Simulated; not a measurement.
# ZrSi+ (sextet): wB97M-V, B2PLYP over a scan of the distance Zr1–Si2, def2-SVP, part 2 of 2

Gaussian basis; def2-SVP, all electrons in the functionals, frozen cores in the correlation of double hybrids and RPA. Earlier steps stand in the parts before.

### 15 B2PLYP, 3.009 Å

in.yaml

```yaml
crystal:
  periodic: [false, false, false]
  atoms:
    - {symbol: Zr, position_ang: [0.000000, 0.000000, 0.000000]}
    - {symbol: Si, position_ang: [0.000000, 0.000000, 3.009000]}
basis:
  gaussian: {orbitals: def2-SVP}
total_charge: 1
magnetization: {spin_polarized: true, initial_magnetization: 5}
hamiltonian: {xc: {name: B2PLYP}}
correlation: {electrons: outside_noble_gas}
```

Launch:

```bash
dft run in.yaml --threads 1 --pin off --events-out ev --progress --plain --max-ram 2393MiB
```

Output, shortened:

```text
Functional definition: B2PLYP
  name "B2PLYP"
  cite "Grimme, J. Chem. Phys. 124, 034108 (2006) doi:10.1063/1.2148954"
  cite "Becke, Phys. Rev. A 38, 3098 (1988) doi:10.1103/PhysRevA.38.3098"
  cite "Lee, Yang & Parr, Phys. Rev. B 37, 785 (1988) doi:10.1103/PhysRevB.37.785"
[...]
496 factors; integrals over basis functions are off by at most 6.2e-4 eV
[...]
mean field -9134.16029975 eV, -335.6741996597 hartree, gradient 3.0e-6 eV, S^2 8.754504; 10 other end points of the search recorded, 0 dependent functions left out
9 core orbitals not correlated: weight in the atoms' cores, before any rotation towards them, 1.000 or more for the frozen orbitals, at most 0.000 for the correlated occupied ones
reference -9134.16043337 eV, -335.6742045699 hartree; 6, 1 occupied and 34, 39 virtual orbitals, 496 factors
second order -2.93965109 eV of doubles, -0.00000000 eV of singles
Total energy: -9134.95413916 eV, -335.7033727198 hartree
```

Run time: 24 s. Hardware: 1 thread of Arm Neoverse V1, shared host.

From the report: ⟨S²⟩ of the determinant 8.755 (pure sextet: 8.75).

From 2.522 Å: +0.645 eV.

### 16 B2PLYP, 3.469 Å

Edit in.yaml of step 15 so:

```diff
@@ -4,3 +4,3 @@
     - {symbol: Zr, position_ang: [0.000000, 0.000000, 0.000000]}
-    - {symbol: Si, position_ang: [0.000000, 0.000000, 3.009000]}
+    - {symbol: Si, position_ang: [0.000000, 0.000000, 3.469000]}
 basis:
```

Same command.

Output, shortened:

```text
Functional definition: B2PLYP
  name "B2PLYP"
  cite "Grimme, J. Chem. Phys. 124, 034108 (2006) doi:10.1063/1.2148954"
  cite "Becke, Phys. Rev. A 38, 3098 (1988) doi:10.1103/PhysRevA.38.3098"
  cite "Lee, Yang & Parr, Phys. Rev. B 37, 785 (1988) doi:10.1103/PhysRevB.37.785"
[...]
496 factors; integrals over basis functions are off by at most 2.2e-4 eV
[...]
mean field -9133.67725029 eV, -335.6564479193 hartree, gradient 1.6e-6 eV, S^2 8.756729; 12 other end points of the search recorded, 0 dependent functions left out
9 core orbitals not correlated: weight in the atoms' cores, before any rotation towards them, 1.000 or more for the frozen orbitals, at most 0.000 for the correlated occupied ones
reference -9133.67738326 eV, -335.6564528059 hartree; 6, 1 occupied and 34, 39 virtual orbitals, 496 factors
second order -2.13506003 eV of doubles, -0.00000000 eV of singles
Total energy: -9134.25384947 eV, -335.6776375482 hartree
```

Run time: 42 s. Hardware: 1 thread of Arm Neoverse V1, shared host.

From the report: ⟨S²⟩ of the determinant 8.757 (pure sextet: 8.75).

From 2.522 Å: +1.345 eV.

### 17 B2PLYP, 3.971 Å

Edit in.yaml of step 16 so:

```diff
@@ -4,3 +4,3 @@
     - {symbol: Zr, position_ang: [0.000000, 0.000000, 0.000000]}
-    - {symbol: Si, position_ang: [0.000000, 0.000000, 3.469000]}
+    - {symbol: Si, position_ang: [0.000000, 0.000000, 3.971000]}
 basis:
```

Same command.

Output, shortened:

```text
Functional definition: B2PLYP
  name "B2PLYP"
  cite "Grimme, J. Chem. Phys. 124, 034108 (2006) doi:10.1063/1.2148954"
  cite "Becke, Phys. Rev. A 38, 3098 (1988) doi:10.1103/PhysRevA.38.3098"
  cite "Lee, Yang & Parr, Phys. Rev. B 37, 785 (1988) doi:10.1103/PhysRevB.37.785"
[...]
496 factors; integrals over basis functions are off by at most 2.8e-4 eV
[...]
mean field -9133.43052400 eV, -335.6473808954 hartree, gradient 3.3e-10 eV, S^2 8.756473; 10 other end points of the search recorded, 0 dependent functions left out
9 core orbitals not correlated: weight in the atoms' cores, before any rotation towards them, 1.000 or more for the frozen orbitals, at most 0.000 for the correlated occupied ones
reference -9133.43066182 eV, -335.6473859603 hartree; 6, 1 occupied and 34, 39 virtual orbitals, 496 factors
second order -1.98144932 eV of doubles, -0.00000000 eV of singles
Total energy: -9133.96565314 eV, -335.6670465285 hartree
```

It took 63 s on 1 thread of Arm Neoverse V1, shared host.

From the report: ⟨S²⟩ of the determinant 8.756 (pure sextet: 8.75).

From 2.522 Å: +1.633 eV.

### 18 B2PLYP, 4.750 Å

Edit in.yaml of step 17 so:

```diff
@@ -4,3 +4,3 @@
     - {symbol: Zr, position_ang: [0.000000, 0.000000, 0.000000]}
-    - {symbol: Si, position_ang: [0.000000, 0.000000, 3.971000]}
+    - {symbol: Si, position_ang: [0.000000, 0.000000, 4.750000]}
 basis:
```

The command is unchanged.

Output, shortened:

```text
Functional definition: B2PLYP
  name "B2PLYP"
  cite "Grimme, J. Chem. Phys. 124, 034108 (2006) doi:10.1063/1.2148954"
  cite "Becke, Phys. Rev. A 38, 3098 (1988) doi:10.1103/PhysRevA.38.3098"
  cite "Lee, Yang & Parr, Phys. Rev. B 37, 785 (1988) doi:10.1103/PhysRevB.37.785"
[...]
496 factors; integrals over basis functions are off by at most 3.3e-4 eV
[...]
mean field -9133.20156880 eV, -335.6389669472 hartree, gradient 1.3e-10 eV, S^2 8.756127; 10 other end points of the search recorded, 0 dependent functions left out
9 core orbitals not correlated: weight in the atoms' cores, before any rotation towards them, 1.000 or more for the frozen orbitals, at most 0.000 for the correlated occupied ones
reference -9133.20171441 eV, -335.6389722981 hartree; 6, 1 occupied and 34, 39 virtual orbitals, 496 factors
second order -1.88466825 eV of doubles, -0.00000000 eV of singles
Total energy: -9133.71057484 eV, -335.6576725739 hartree
```

Wall time 96 s (1 thread of Arm Neoverse V1, shared host).

From the report: ⟨S²⟩ of the determinant 8.756 (pure sextet: 8.75).

From 2.522 Å: +1.888 eV.

### 19 B2PLYP, 5.600 Å

Edit in.yaml of step 18 so:

```diff
@@ -4,3 +4,3 @@
     - {symbol: Zr, position_ang: [0.000000, 0.000000, 0.000000]}
-    - {symbol: Si, position_ang: [0.000000, 0.000000, 4.750000]}
+    - {symbol: Si, position_ang: [0.000000, 0.000000, 5.600000]}
 basis:
```

The command is unchanged.

Output, shortened:

```text
Functional definition: B2PLYP
  name "B2PLYP"
  cite "Grimme, J. Chem. Phys. 124, 034108 (2006) doi:10.1063/1.2148954"
  cite "Becke, Phys. Rev. A 38, 3098 (1988) doi:10.1103/PhysRevA.38.3098"
  cite "Lee, Yang & Parr, Phys. Rev. B 37, 785 (1988) doi:10.1103/PhysRevB.37.785"
[...]
496 factors; integrals over basis functions are off by at most 3.1e-4 eV
[...]
mean field -9133.08055467 eV, -335.6345197597 hartree, gradient 3.3e-9 eV, S^2 8.756143; 8 other end points of the search recorded, 0 dependent functions left out
9 core orbitals not correlated: weight in the atoms' cores, before any rotation towards them, 1.000 or more for the frozen orbitals, at most 0.000 for the correlated occupied ones
reference -9133.08070940 eV, -335.6345254461 hartree; 6, 1 occupied and 34, 39 virtual orbitals, 496 factors
second order -1.83190414 eV of doubles, -0.00000000 eV of singles
Total energy: -9133.57532352 eV, -335.6527021796 hartree
```

Run time: 75 s. Hardware: 1 thread of Arm Neoverse V1, shared host.

From the report: ⟨S²⟩ of the determinant 8.756 (pure sextet: 8.75).

From 2.522 Å: +2.023 eV.

### 20 B2PLYP, 6.679 Å

Edit in.yaml of step 19 so:

```diff
@@ -4,3 +4,3 @@
     - {symbol: Zr, position_ang: [0.000000, 0.000000, 0.000000]}
-    - {symbol: Si, position_ang: [0.000000, 0.000000, 5.600000]}
+    - {symbol: Si, position_ang: [0.000000, 0.000000, 6.679000]}
 basis:
```

The command is unchanged.

Output, shortened:

```text
Functional definition: B2PLYP
  name "B2PLYP"
  cite "Grimme, J. Chem. Phys. 124, 034108 (2006) doi:10.1063/1.2148954"
  cite "Becke, Phys. Rev. A 38, 3098 (1988) doi:10.1103/PhysRevA.38.3098"
  cite "Lee, Yang & Parr, Phys. Rev. B 37, 785 (1988) doi:10.1103/PhysRevB.37.785"
[...]
496 factors; integrals over basis functions are off by at most 1.9e-4 eV
[...]
mean field -9133.01285780 eV, -335.6320319459 hartree, gradient 2.2e-8 eV, S^2 8.756256; 8 other end points of the search recorded, 0 dependent functions left out
9 core orbitals not correlated: weight in the atoms' cores, before any rotation towards them, 1.000 or more for the frozen orbitals, at most 0.000 for the correlated occupied ones
reference -9133.01302411 eV, -335.6320380576 hartree; 6, 1 occupied and 34, 39 virtual orbitals, 496 factors
second order -1.80568493 eV of doubles, -0.00000000 eV of singles
Total energy: -9133.50055905 eV, -335.6499546359 hartree
```

Wall time 86 s (1 thread of Arm Neoverse V1, shared host).

From the report: ⟨S²⟩ of the determinant 8.756 (pure sextet: 8.75).

From 2.522 Å: +2.098 eV.

### 21 B2PLYP, 8.422 Å

Edit in.yaml of step 20 so:

```diff
@@ -4,3 +4,3 @@
     - {symbol: Zr, position_ang: [0.000000, 0.000000, 0.000000]}
-    - {symbol: Si, position_ang: [0.000000, 0.000000, 6.679000]}
+    - {symbol: Si, position_ang: [0.000000, 0.000000, 8.422000]}
 basis:
```

Launched as before.

Output, shortened:

```text
Functional definition: B2PLYP
  name "B2PLYP"
  cite "Grimme, J. Chem. Phys. 124, 034108 (2006) doi:10.1063/1.2148954"
  cite "Becke, Phys. Rev. A 38, 3098 (1988) doi:10.1103/PhysRevA.38.3098"
  cite "Lee, Yang & Parr, Phys. Rev. B 37, 785 (1988) doi:10.1103/PhysRevB.37.785"
[...]
496 factors; integrals over basis functions are off by at most 8.1e-5 eV
[...]
mean field -9132.97792930 eV, -335.6307483469 hartree, gradient 2.9e-10 eV, S^2 8.756328; 8 other end points of the search recorded, 0 dependent functions left out
9 core orbitals not correlated: weight in the atoms' cores, before any rotation towards them, 1.000 or more for the frozen orbitals, at most 0.000 for the correlated occupied ones
reference -9132.97811467 eV, -335.6307551593 hartree; 6, 1 occupied and 34, 39 virtual orbitals, 496 factors
second order -1.79712333 eV of doubles, -0.00000000 eV of singles
Total energy: -9133.46333797 eV, -335.6485867867 hartree
```

Run time: 2 min. Hardware: 1 thread of Arm Neoverse V1, shared host.

From the report: ⟨S²⟩ of the determinant 8.756 (pure sextet: 8.75).

From 2.522 Å: +2.135 eV.

### 22 Against the wave-function levels

No level is safe as a reference over these points; UCCSD(T) serves as a yardstick only. It comes from earlier runs at the same points. Energies in eV, counted from 2.522 Å; blanks weren't run or aren't comparable.

```tsv
level	2.068 Å	2.250 Å	2.522 Å	2.823 Å	3.009 Å	3.469 Å	3.971 Å	4.750 Å	5.600 Å	6.679 Å	8.422 Å
UCCSD(T)	2.055	0.638	0.000	0.224	0.545	1.271	1.623	1.839	1.944	2.005	2.036
wB97M-V	1.775	0.490	0.000	0.353	0.718	1.326	1.660		2.149	2.243	
B2PLYP	1.935	0.585	0.000	0.248	0.645	1.345	1.633	1.888	2.023	2.098	2.135
```

Largest miss and mean time a point (UCCSD(T) took 44 s a point; shared hosts):

```tsv
level	largest miss (eV)	where	time a point
wB97M-V	-0.281	2.068 Å	2.6 min
B2PLYP	-0.120	2.068 Å	48 s
```

### 23 Summary of results

What follows sums up all 2 parts.

| quantity | value |
| --- | --- |
| span of the UCCSD(T) curve | 2.055 eV |
| largest miss, wB97M-V | -0.281 eV (2.068 Å) |
| largest miss, B2PLYP | -0.120 eV (2.068 Å) |

In words: Misses are known at 10 of 10 points at best, and only functionals with that many are ranked. B2PLYP strays by up to 0.120 eV, at 2.068 Å. Functionals and the yardstick converge differently with the basis, so part of each miss in def2-SVP is the basis. The yardstick itself may be off where one determinant is a poor start. The program flags that the yardstick's amplitudes may have other solutions at some points.
